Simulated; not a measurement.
# Te2Mo: Nb on a Mo site, part 2 of 4

Aim: put Nb on a Mo site into a supercell of Te2Mo, relax it, and see where its spin, its levels and any extra charge sit.

DFT PBE, scalar-relativistic, plane waves, PAW.

## 3. Relaxing the defect cell


File input.yaml:

```yaml
crystal:
  lattice:
    - [-6.34645, 3.494216, 0.0]
    - [-6.346449, -6.988432, 0.0]
    - [-0.549025, 0.0, 14.856159]
  atoms:
    - { symbol: Te, position: [0.7172913583, 0.864068341, 0.9012667122] }
    - { symbol: Te, position: [0.053768, 0.526884, 0.901154] }
    - { symbol: Te, position: [0.387102, 0.193551, 0.901154] }
    - { symbol: Te, position: [0.4476819536, 0.9740080099, 0.0989566362] }
    - { symbol: Te, position: [0.7764730584, 0.6415028285, 0.1001209162] }
    - { symbol: Te, position: [0.112604, 0.306302, 0.09855] }
    - { symbol: Te, position: [0.2354348645, 0.8626399931, 0.8655159052], spin: 0.5 }
    - { symbol: Te, position: [0.556715495, 0.5305669491, 0.861179429], spin: 0.5 }
    - { symbol: Te, position: [0.893698, 0.196849, 0.861752] }
    - { symbol: Te, position: [0.939302, 0.969651, 0.137923] }
    - { symbol: Te, position: [0.2642183272, 0.6373973431, 0.1417964703], spin: 0.5 }
    - { symbol: Te, position: [0.605968, 0.302984, 0.137923] }
    - { symbol: Te, position: [0.878306, 0.689153, 0.638274] }
    - { symbol: Te, position: [0.21164, 0.35582, 0.638274] }
    - { symbol: Te, position: [0.544974, 0.022487, 0.638274] }
    - { symbol: Te, position: [0.621864, 0.810932, 0.362063] }
    - { symbol: Te, position: [0.955196, 0.477598, 0.362063] }
    - { symbol: Te, position: [0.28853, 0.144265, 0.362063] }
    - { symbol: Te, position: [0.375826, 0.687913, 0.598924] }
    - { symbol: Te, position: [0.70916, 0.35458, 0.598924] }
    - { symbol: Te, position: [0.042492, 0.021246, 0.598924] }
    - { symbol: Te, position: [0.124608, 0.812304, 0.401392] }
    - { symbol: Te, position: [0.457942, 0.478971, 0.401392] }
    - { symbol: Te, position: [0.791276, 0.145638, 0.401392] }
    - { symbol: Nb, position: [0.4602575443, 0.7278063255, 0.9934703987], spin: 0.5 }
    - { symbol: Mo, position: [0.78733, 0.393665, 0.99309] }
    - { symbol: Mo, position: [0.120664, 0.060332, 0.99309] }
    - { symbol: Mo, position: [0.0497878223, 0.7736851986, 0.0107481354] }
    - { symbol: Mo, position: [0.3781760522, 0.4363836315, 0.0073781504] }
    - { symbol: Mo, position: [0.71234, 0.10617, 0.006532] }
    - { symbol: Mo, position: [0.380144, 0.940072, 0.49352] }
    - { symbol: Mo, position: [0.713476, 0.606738, 0.49352] }
    - { symbol: Mo, position: [0.04681, 0.273405, 0.49352] }
    - { symbol: Mo, position: [0.786876, 0.893438, 0.506827] }
    - { symbol: Mo, position: [0.12021, 0.560105, 0.506827] }
    - { symbol: Mo, position: [0.453542, 0.226771, 0.506827] }
magnetization:
  spin_polarized: true
basis:
  ecutwfc: 420
  fft_grid_basis: typed
kpoints:
  mp_grid: { grid: [2, 1, 1] }
hamiltonian:
  xc: pbe
  pseudopotentials: { kind: paw }
scf:
  occupations: { method: gaussian, width: 0.05 }
output:
  forces: true
  stress: false
  eigenvalues: false
  bader: false
  write_density: false
  volumetric_format: npy
  populations: true
relax:
  adjacent_minimum: "off"
  max_steps: 30
  f_tol: 0.05
```

Run with:

```
> dft run input.yaml --threads 8 --pin off --max-ram 16384MiB --backend cpu --events-out ev --progress --plain --runs-dir out
```

Output:

```text
settings of this run that can trade accuracy for cost: output.eigenvalues: false. Do not mix this run's numbers with those of runs without the same settings; the input reference describes each key
Warning: RAYON_NUM_THREADS=8 ignored (pool sized by the plan → 8); use --threads N
Engine: dft, aarch64-unknown-linux-gnu
Pseudopotentials: kind: paw
Pseudopotential: Te, paw, valence charge 16, recommended cutoff 420 eV (normal), Te.paw
Pseudopotential: Nb, paw, valence charge 13, recommended cutoff 420 eV (normal), Nb.paw
Pseudopotential: Mo, paw, valence charge 14, recommended cutoff 420 eV (normal), Mo.paw
Functional definition: PBE
  parameter kappa = 0.804
  parameter beta = 0.06672455060314922
  exchange = pbe_x(kappa = kappa, mu = beta*pi^2/3)
  correlation = pbe_c(beta = beta)
Crystal: 36 atoms, lattice volume = 988.345 Å³
Basis set: ecut = 420 eV, 19287 PW (Γ), exchange–correlation on 100×128×200 points (8 copies of the dense FFT grid, shifted against one another)
Bands: 332, of which v1, the nominal top of the filled ones, is band 276 counted from 1 (275 counted from 0)
Symmetry: 1 space group operations
Space group: P1 (ITA 1), of the structure as read, at distance tolerance 1.0e-4 Å
Magnetic group: BNS 1.1 (UNI 1), of the structure as read, at distance tolerance 1.0e-4 Å
k-points: 2
Non-local potential: Te, projectors of the file, l = 0: 2, l = 1: 2, l = 2: 2, l = 3: 2
Non-local potential: Nb, projectors of the file, l = 0: 3, l = 1: 2, l = 2: 2, l = 3: 1
Non-local potential: Mo, projectors of the file, l = 0: 3, l = 1: 2, l = 2: 2, l = 3: 1
PAW form: soft (Blöchl's): semilocal exchange-correlation on the pseudo side does not see the compensation charge
PAW one-centre angular grid: Te, 590 points (default); XC on 64 Gauss nodes
PAW one-centre angular grid: Nb, 590 points (default); XC on 64 Gauss nodes
PAW one-centre angular grid: Mo, 590 points (default); XC on 64 Gauss nodes
Starting moments: Σ|m| = 2 μB on 4 of 36 sites
Initial wavefunctions: pseudopotential atomic-orbital guess
Functional: x = pbe(κ = 0.804, μ = 0.2195149727645171), c = pbe(β = 0.06672455060314922)
SCF iter   1: F=—  HF=-226608.182792 eV  |F-HF|=—  |Δ(HF+E_count)|=         —  Δρ=2.58e-2 (↑2.51e-2 ↓2.58e-2)  dr2=7.30e1  dr2_m=5.69e-2  M=0.407 μB ∫|m|=0.773 μB  β_m=0.30  ethr=3.10e-3  ⟨swp⟩=6.0  Hψ=4764  notcnv=0  defer=44
Mixer restart at iter 1: flushing history
preconditioner: auto → Kerker (q_TF=auto, 2.475 Å⁻¹)  [metal: Δε(μ)=0.015 eV  Ē_g=7.390 eV  σ=0.050 eV  W_gap=0.17  n_scr=252 (ndim 8)  ℏωp=17.3 eV  f_vac=0.061  D(μ)=15.84/eV (n_scr^D=78)]
spin=Collinear: Kerker preconditioning applied to the charge; magnetization (m = ρ↑ − ρ↓) channel mixes plain (no charge-response kernel on spin).
SCF iter   2: F=—  HF=-226603.238697 eV  |F-HF|=—  |Δ(HF+E_count)|=    4.94e0  Δρ=1.64e-2 (↑1.57e-2 ↓1.64e-2)  dr2=3.70e1  dr2_m=3.38e-2  M=0.267 μB ∫|m|=0.634 μB  β_m=0.50  ethr=3.10e-3  ⟨swp⟩=2.0  Hψ=1636  notcnv=0  defer=203
SCF iter   3: F=—  HF=-226599.187807 eV  |F-HF|=—  |Δ(HF+E_count)|=    4.05e0  Δρ=6.75e-3 (↑6.46e-3 ↓6.75e-3)  dr2=1.34e1  dr2_m=6.57e-3  M=0.006 μB ∫|m|=0.376 μB  β_m=0.70  ethr=3.10e-3  ⟨swp⟩=2.2  Hψ=1668  notcnv=0  defer=203
SCF iter   4: F=—  HF=-226597.887318 eV  |F-HF|=—  |Δ(HF+E_count)|=    1.30e0  Δρ=3.79e-3 (↑3.78e-3 ↓3.79e-3)  dr2=3.18e0  dr2_m=8.83e-4  M=-0.017 μB ∫|m|=0.148 μB  β_m=0.71  ethr=2.43e-3  ⟨swp⟩=3.0  Hψ=1584  notcnv=0  defer=186
SCF iter   5: F=—  HF=-226597.807580 eV  |F-HF|=—  |Δ(HF+E_count)|=   7.97e-2  Δρ=3.43e-3 (↑3.43e-3 ↓3.27e-3)  dr2=1.87e0  dr2_m=3.39e-4  M=-0.019 μB ∫|m|=0.105 μB  β_m=0.68  ethr=5.78e-4  ⟨swp⟩=2.5  Hψ=1944  notcnv=0  defer=186
SCF iter   6: F=—  HF=-226597.642617 eV  |F-HF|=—  |Δ(HF+E_count)|=   1.65e-1  Δρ=1.74e-3 (↑1.72e-3 ↓1.74e-3)  dr2=3.69e-1  dr2_m=3.87e-5  M=-0.001 μB ∫|m|=0.045 μB  β_m=0.65  ethr=3.39e-4  ⟨swp⟩=2.5  Hψ=1536  notcnv=0  defer=186
SCF iter   7: F=—  HF=-226597.640720 eV  |F-HF|=—  |Δ(HF+E_count)|=         —  Δρ=1.11e-3 (↑1.05e-3 ↓1.11e-3)  dr2=1.27e-1  dr2_m=2.85e-5  M=0.000 μB ∫|m|=0.018 μB  β_m=0.65  ethr=6.69e-5  ⟨swp⟩=2.0  Hψ=1516  notcnv=0  defer=186
preconditioner: auto → Resta (q_TF=auto, 2.475 Å⁻¹)  ε∞=6.9  [insulator: Δε(μ)=0.141 eV  Ē_g=7.106 eV  σ=0.050 eV  W_gap=0.95  n_scr=252 (ndim 8)  ℏωp=17.3 eV  f_vac=0.077  D(μ)=3.03/eV (n_scr^D=4)  ε∞_Penn≈6.9]
spin=Collinear: Resta preconditioning applied to the charge; magnetization (m = ρ↑ − ρ↓) channel mixes plain (no charge-response kernel on spin).
SCF iter   8: F=—  HF=-226597.669028 eV  |F-HF|=—  |Δ(HF+E_count)|=   2.83e-2  Δρ=8.61e-4 (↑8.61e-4 ↓8.49e-4)  dr2=9.17e-2  dr2_m=3.83e-6  M=-0.000 μB ∫|m|=0.010 μB  β_m=0.62  ethr=2.31e-5  ⟨swp⟩=2.0  Hψ=2426  notcnv=0  defer=186
SCF iter   9: F=—  HF=-226597.668113 eV  |F-HF|=—  |Δ(HF+E_count)|=   9.16e-4  Δρ=5.92e-4 (↑5.80e-4 ↓5.92e-4)  dr2=4.17e-2  dr2_m=1.98e-6  M=-0.000 μB ∫|m|=0.007 μB  β_m=0.58  ethr=1.67e-5  ⟨swp⟩=2.0  Hψ=1686  notcnv=0  defer=192
SCF iter  10: F=—  HF=-226597.668304 eV  |F-HF|=—  |Δ(HF+E_count)|=   1.91e-4  Δρ=3.09e-4 (↑3.02e-4 ↓3.09e-4)  dr2=1.09e-2  dr2_m=1.89e-6  M=0.000 μB ∫|m|=0.005 μB  β_m=0.66  ethr=7.58e-6  ⟨swp⟩=1.0  Hψ=1328  notcnv=0  defer=191
SCF iter  11: F=—  HF=-226597.669206 eV  |F-HF|=—  |Δ(HF+E_count)|=   9.02e-4  Δρ=1.55e-4 (↑1.51e-4 ↓1.55e-4)  dr2=3.52e-3  dr2_m=5.69e-7  M=0.000 μB ∫|m|=0.003 μB  β_m=0.55  ethr=1.97e-6  ⟨swp⟩=2.0  Hψ=1564  notcnv=0  defer=188
SCF iter  12: F=—  HF=-226597.669279 eV  |F-HF|=—  |Δ(HF+E_count)|=   7.28e-5  Δρ=6.82e-5 (↑6.73e-5 ↓6.82e-5)  dr2=6.80e-4  dr2_m=5.72e-7  M=0.000 μB ∫|m|=0.003 μB  β_m=0.50  ethr=6.39e-7  ⟨swp⟩=2.0  Hψ=1443  notcnv=0  defer=186
SCF iter  13: F=—  HF=-226597.669359 eV  |F-HF|=—  |Δ(HF+E_count)|=   8.07e-5  Δρ=3.30e-5 (↑3.30e-5 ↓3.19e-5)  dr2=5.95e-5  dr2_m=4.02e-7  M=0.000 μB ∫|m|=0.002 μB  β_m=0.73  ethr=1.23e-7  ⟨swp⟩=2.0  Hψ=1421  notcnv=0  defer=188
SCF iter  14: F=—  HF=-226597.669422 eV  |F-HF|=—  |Δ(HF+E_count)|=   6.31e-5  Δρ=2.52e-5 (↑2.50e-5 ↓2.52e-5)  dr2=6.57e-5  dr2_m=5.28e-8  M=0.000 μB ∫|m|=0.001 μB  β_m=0.73  ethr=1.08e-8  ⟨swp⟩=2.0  Hψ=2386  notcnv=0  defer=188
SCF iter  15: F=-226597.669382 eV  HF=-226597.669428 eV  |F-HF|=4.55e-5  |Δ(HF+E_count)|=   5.48e-6  Δρ=2.24e-5 (↑2.16e-5 ↓2.24e-5)  dr2=5.50e-5  dr2_m=1.94e-8  M=0.000 μB ∫|m|=0.001 μB  ethr=1.08e-8  ⟨swp⟩=2.0  Hψ=3398  notcnv=0
WARN: the starting moments were not kept: the SCF closed with an absolute magnetisation of 7.6e-4 μB, where they sum to 2 μB in size (4 sites). That is at most 0.1 of that sum. Measured as dr2_m measures the in/out step, that magnetisation stands 1.5e-8 eV from none, at or under the dr2_threshold of 6.3e-5 eV: it is no larger than a step whose dr2_m would equal this threshold. The system may hold no moment; this SCF shows only that its start led to no more than that. To try another start: raise the starting moments (crystal.atoms[].spin, magnetization.per_species, magnetization.initial_magnetization, or on a non-collinear deck that types none of these the spinor_matrix: blocks that start its atoms; where the total moment is fixed, keep their sum and leave initial_magnetization as it is; typed ones take the place of any that the run laid by itself, positive ones on a crystal's lanthanoids without a Hubbard term where scf.initial_density.shell_occupations: [] is typed) or, if the notice of its spin-set hold's release reads "site moments contracting" or "site moments show no strong build", lengthen the hold (scf.mixing.spin_hold: { on: { confirm: 4 } }). Each may lead to a state that holds a moment. A second SCF, from the converged charge density, with the starting moments and any scf.initial_density.shell_occupations laid on it anew, would have followed, and was not run: the deck does not ask for one (magnetization.retry_lost_moments is false, the default). To let it run, set magnetization.retry_lost_moments: true and run the deck again, where that key's refused combinations let it; where memory then withholds it, that run's warning says so.
SCF 1 converged in 15 iterations: F = -226597.669382 eV  dr2 = 5.50e-5
relax step   1: F+E_penalty+E_count = -226597.66938239 eV  Δ(F+E_penalty+E_count) = +0.000e0 eV  max|allowed force component| = 1.230e0 eV/Å  Δτ_max = 0.0000 Å  (15 SCF iters, dr2 threshold 6.25e-5 eV, accepted)
[... 17 lines left out ...]
relax step   2: F+E_penalty+E_count = -226597.91468126 eV  Δ(F+E_penalty+E_count) = -2.453e-1 eV  max|allowed force component| = 1.029e0 eV/Å  Δτ_max = 0.1948 Å  (9 SCF iters, dr2 threshold 9.45e-5 eV, accepted)
[... 15 lines left out ...]
relax step   3: F+E_penalty+E_count = -226597.77345548 eV  Δ(F+E_penalty+E_count) = +1.412e-1 eV  max|allowed force component| = 4.244e-1 eV/Å  Δτ_max = 0.1414 Å  (11 SCF iters, dr2 threshold 6.62e-5 eV, rejected (line search))
[... 20 lines left out ...]
relax step   4: F+E_penalty+E_count = -226598.03914909 eV  Δ(F+E_penalty+E_count) = -1.245e-1 eV  max|allowed force component| = 1.380e-1 eV/Å  Δτ_max = 0.0682 Å  (16 SCF iters, accepted)
[... 19 lines left out ...]
relax step   5: F+E_penalty+E_count = -226598.04108514 eV  Δ(F+E_penalty+E_count) = -1.936e-3 eV  max|allowed force component| = 6.362e-2 eV/Å  Δτ_max = 0.0240 Å  (15 SCF iters, accepted)
[... 18 lines left out ...]
relax step   6: F+E_penalty+E_count = -226598.04245178 eV  Δ(F+E_penalty+E_count) = -1.367e-3 eV  max|allowed force component| = 9.434e-3 eV/Å  Δτ_max = 0.0094 Å  (14 SCF iters, accepted)
SCF converged after 14 iterations
Magnetization: -0.0000 μB (275.5000 up, 275.5000 down)
Absolute magnetization: 0.0000 μB (∫|ρ↑−ρ↓|, with the PAW one-centre terms)
Spin contamination: 0.0000 ħ² per cell (⟨S²⟩ above its minimum at these occupations)
Per-site moments (μB) at R_I (Å): [(-7.316921955460988e-9, 1.1770419674320385), (-1.7792679313412227e-10, 1.1661190659199205), (-3.4957981758845887e-9, 1.1657524464662508), (-6.285840734257346e-9, 1.1692381034790609), (4.524904739290797e-9, 1.1677598195501238), (-1.789796742251157e-9, 1.1719783251529705), (-4.3685599332666446e-9, 1.1286207893992877), (8.023134821724108e-10, 1.1237709521302015), (1.0519992854236289e-9, 1.1125415192183277), (-1.7294320975448512e-10, 1.1164071663731447), (-3.3134408601218464e-9, 1.1210366726683698), (-1.0785870886687698e-9, 1.113830842387029), (3.9389669175371357e-10, 1.1162640346544093), (-2.491413891537443e-10, 1.1160021550685626), (-1.6029131961383632e-10, 1.1161761721595533), (5.653469918438678e-10, 1.1159243904376543), (5.023594099799314e-10, 1.1156308647430877), (-2.759211207568403e-10, 1.115946722499219), (-1.6995736074096694e-10, 1.1707296082589844), (1.7044823248950292e-11, 1.170142104216603), (-7.134224790448127e-10, 1.17024782615812), (-2.6707189276817634e-10, 1.170803498666188), (1.1117489579087341e-9, 1.1708530475513395), (-2.2342160066238404e-10, 1.1708387018847703), (7.8616334244577e-9, 1.136385766272633), (-5.527722678276482e-8, 1.119739986467905), (1.9499460852621958e-8, 1.1125415192183277), (1.0414930044797718e-8, 1.1210366726683698), (4.861992120582441e-8, 1.113830842387029), (2.2553391381538496e-9, 1.1164071663731447), (2.755494913172052e-9, 1.1159243904376543), (-1.1343412978720786e-8, 1.1156308647430877), (8.404571402956721e-9, 1.115946722499219), (1.7928541622284798e-9, 1.1161761721595533), (-3.7242568869230297e-9, 1.1162640346544093), (-3.2636481158370766e-9, 1.1160021550685626)]
Free energy (F): -226598.042452 eV
Harris-Foulkes:  -226598.042452 eV  (|F-HF|=4.49e-8)
Internal energy: -226598.041989 eV  (E = F + TS)
E sigma→0 (E₀):  -226598.042221 eV
Entropy (-TS):   -0.000462 eV (-0.013 meV/atom)
Fermi energy:    11.166809 eV
--- Per-component energies (eV) ---
  E_band       = -7675.915601
  E_kinetic    = 9579.383118
  E_local      = -52165.650712  (includes V_loc(G=0)·N_el)
  E_nonlocal   = -5746.573239
  E_hartree    = 28354.017466
  E_xc         = -5176.128152
  E_vxc        = -5230.831173  (∫ρ·V_xc dr)
  E_paw        = -150191.169797  (= ΣΔE_a)
  E_vpaw       = -10820.278631  (= ΣTr[D̂ρ^β])
  E_aug_tail   = -0.003933  (compensation charges beyond the density's cutoff)
  E_ewald      = -51251.916741
  E_smearing   = -0.000462  (= −TS)
  E_closure    = -0.000000  (closes the sum)
  Σ components = -226598.042452   (vs F -226598.042452, Δ=0.00e0)
--- Forces (eV/Å), atoms counted from 1 ---
  atom   1  Te    -0.00577126     0.00118422     0.00018744
  atom   2  Te     0.00266654     0.00772711    -0.00364782
  atom   3  Te     0.00180150     0.00366654    -0.00043988
  atom   4  Te     0.00279762     0.00288790     0.00128882
  atom   5  Te    -0.00491327     0.00522307     0.00287008
  atom   6  Te     0.00363082    -0.00007672     0.00407126
  atom   7  Te     0.00045378     0.00754740     0.00141642
  atom   8  Te     0.00127062     0.00204048     0.00029849
  atom   9  Te    -0.00119857    -0.00829841    -0.00052398
  atom  10  Te     0.00260626     0.00663412    -0.00075193
  atom  11  Te    -0.00229320     0.00876856     0.00107472
  atom  12  Te    -0.00112758    -0.00663847     0.00079364
  atom  13  Te     0.00035235     0.00018937     0.00168130
  atom  14  Te     0.00055033    -0.00112811     0.00128891
  atom  15  Te     0.00035237    -0.00110420     0.00076078
  atom  16  Te    -0.00040837     0.00143506    -0.00109862
  atom  17  Te    -0.00046640     0.00014357    -0.00148262
  atom  18  Te    -0.00000750    -0.00003958    -0.00120235
  atom  19  Te    -0.00056744     0.00010610     0.00219049
  atom  20  Te    -0.00110281     0.00027487     0.00140150
  atom  21  Te    -0.00073922    -0.00002300     0.00066945
  atom  22  Te     0.00031000    -0.00023200    -0.00152390
  atom  23  Te     0.00019078    -0.00056522    -0.00269197
  atom  24  Te     0.00099908    -0.00009183    -0.00149677
  atom  25  Nb     0.00227447    -0.00943409    -0.00652712
  atom  26  Mo    -0.00373914    -0.00288801     0.00189102
  atom  27  Mo    -0.00911775    -0.00704565    -0.00121992
  atom  28  Mo     0.00888874    -0.00480952     0.00092098
  atom  29  Mo    -0.00096557    -0.00637007    -0.00119180
  atom  30  Mo     0.00384775    -0.00017385    -0.00024995
  atom  31  Mo     0.00287318    -0.00026907     0.00168044
  atom  32  Mo     0.00264046     0.00290538     0.00158391
  atom  33  Mo     0.00136314    -0.00110880     0.00055657
  atom  34  Mo    -0.00246082     0.00007079    -0.00067571
  atom  35  Mo    -0.00208388     0.00016820    -0.00097805
  atom  36  Mo    -0.00284876    -0.00067860    -0.00094390
  max |Σ_I F_I| component: 5.83e-5 eV/Å
--- Relaxed structure (6 steps of the walk, 5 accepted, 0 SCFs on fresh bases) ---
  F+E_penalty+E_count = -226598.04245178 eV   max|allowed force component| = 9.434e-3 eV/Å
  atoms:
    - { symbol: Te, position: [0.7233734334946824, 0.8607047266466213, 0.8981095443789465] }
    - { symbol: Te, position: [0.05346980349133753, 0.525501472282013, 0.9013783238399379] }
    - { symbol: Te, position: [0.3860262451427535, 0.19195319627241186, 0.9011569972460499] }
    - { symbol: Te, position: [0.4462783603422268, 0.9778081249944355, 0.10143329507635711] }
    - { symbol: Te, position: [0.7829425191663076, 0.6403198690873978, 0.10114687158335743] }
    - { symbol: Te, position: [0.11372094690041176, 0.3072452375295301, 0.1005693300594117] }
    - { symbol: Te, position: [0.21909113734502692, 0.8646421476946262, 0.8578731865297057] }
    - { symbol: Te, position: [0.5585801537905766, 0.52490621463003, 0.8574366393448253] }
    - { symbol: Te, position: [0.8904901334599493, 0.19546215598319638, 0.8595129873720979] }
    - { symbol: Te, position: [0.9426877151789187, 0.9718843536262096, 0.14038346415983238] }
    - { symbol: Te, position: [0.26989620397677416, 0.6346827784808475, 0.1425362237229702] }
    - { symbol: Te, position: [0.6107720303989457, 0.3051155355077799, 0.14030742786644945] }
    - { symbol: Te, position: [0.8712159775207906, 0.6857566866557393, 0.6411660556854585] }
    - { symbol: Te, position: [0.2045028711090101, 0.3524359135276813, 0.6411300918549916] }
    - { symbol: Te, position: [0.5378947424373447, 0.019004586494404296, 0.6412009811141957] }
    - { symbol: Te, position: [0.6290354190857328, 0.8147917286719603, 0.3603011984811055] }
    - { symbol: Te, position: [0.9621638238228861, 0.4814431280154703, 0.36026244563940285] }
    - { symbol: Te, position: [0.2956842678697847, 0.14824013850147336, 0.3602631589181678] }
    - { symbol: Te, position: [0.37749493598412454, 0.687631904917421, 0.5991236494739629] }
    - { symbol: Te, position: [0.7109681732863387, 0.3542309858174402, 0.5990543823177988] }
    - { symbol: Te, position: [0.04413383146453684, 0.02110827555098785, 0.5989511992155581] }
    - { symbol: Te, position: [0.12279212687593986, 0.8130309725066941, 0.4022347150262529] }
    - { symbol: Te, position: [0.45630284514591873, 0.47957697588916703, 0.4023202117421835] }
    - { symbol: Te, position: [0.7894474781927826, 0.1463063952261039, 0.40226028223076143] }
    - { symbol: Nb, position: [0.45286591092528095, 0.7278973600264874, 0.9920299574632709] }
    - { symbol: Mo, position: [0.7865153899204359, 0.3930760390383113, 0.9921191583857728] }
    - { symbol: Mo, position: [0.11637724906305552, 0.06280974693136232, 0.9922177770116857] }
    - { symbol: Mo, position: [0.047883296856308995, 0.7727030071610145, 0.008101327419260925] }
    - { symbol: Mo, position: [0.38290940167048254, 0.43778773775363605, 0.00800784506933486] }
    - { symbol: Mo, position: [0.7152091873189598, 0.10602747639065366, 0.007768340993957361] }
    - { symbol: Mo, position: [0.3831497622274117, 0.9398298865967458, 0.49208073286383286] }
    - { symbol: Mo, position: [0.7166061399430542, 0.6063664003937201, 0.4921251887900505] }
    - { symbol: Mo, position: [0.04981533085812084, 0.2732964363803169, 0.4920490220234492] }
    - { symbol: Mo, position: [0.7837936567317872, 0.8941038710301232, 0.5093319209262545] }
    - { symbol: Mo, position: [0.1171525555269375, 0.5608283320346352, 0.5092980552584033] }
    - { symbol: Mo, position: [0.4504414192750634, 0.22737282205335071, 0.509358764514944] }
--- Löwdin populations: 36 sites ---
  site symbol       q [e]    m [muB]
     0     Te     15.9633    -0.0000
     1     Te     15.9466     0.0000
     2     Te     15.9385    -0.0000
     3     Te     15.9732    -0.0000
     4     Te     15.9576     0.0000
     5     Te     15.9446    -0.0000
     6     Te     15.9058    -0.0000
     7     Te     15.9122    -0.0000
     8     Te     15.8589     0.0000
     9     Te     15.8751    -0.0000
    10     Te     15.9073    -0.0000
    11     Te     15.8661    -0.0000
    12     Te     15.8766     0.0000
    13     Te     15.8787    -0.0000
    14     Te     15.8774     0.0000
    15     Te     15.8782     0.0000
    16     Te     15.8739     0.0000
    17     Te     15.8777    -0.0000
    18     Te     15.9560    -0.0000
    19     Te     15.9524     0.0000
    20     Te     15.9519    -0.0000
    21     Te     15.9556    -0.0000
    22     Te     15.9554     0.0000
    23     Te     15.9572    -0.0000
    24     Nb     12.9969     0.0000
    25     Mo     13.9808    -0.0000
    26     Mo     13.9787     0.0000
    27     Mo     13.9871     0.0000
    28     Mo     13.9861     0.0000
    29     Mo     13.9799     0.0000
    30     Mo     13.9721     0.0000
    31     Mo     13.9727    -0.0000
    32     Mo     13.9731     0.0000
    33     Mo     13.9722     0.0000
    34     Mo     13.9720    -0.0000
    35     Mo     13.9720    -0.0000
  spilling = 0.004022 (of n_electrons = 551.000000)
settings of this run that can trade accuracy for cost: output.eigenvalues: false. Do not mix this run's numbers with those of runs without the same settings; the input reference describes each key
```

Run time: 4.3 min. Hardware: 8 threads of Arm Neoverse N1, shared host; peak memory 4.9 GiB.

```tsv
step	energy from step 1 (eV)	largest force component (eV/Å)
1	0.000	1.230
2	-0.245	1.029
3	-0.104	0.424
4	-0.370	0.138
5	-0.372	0.064
6	-0.373	0.009
```

(Continued in part 3 of 4.)
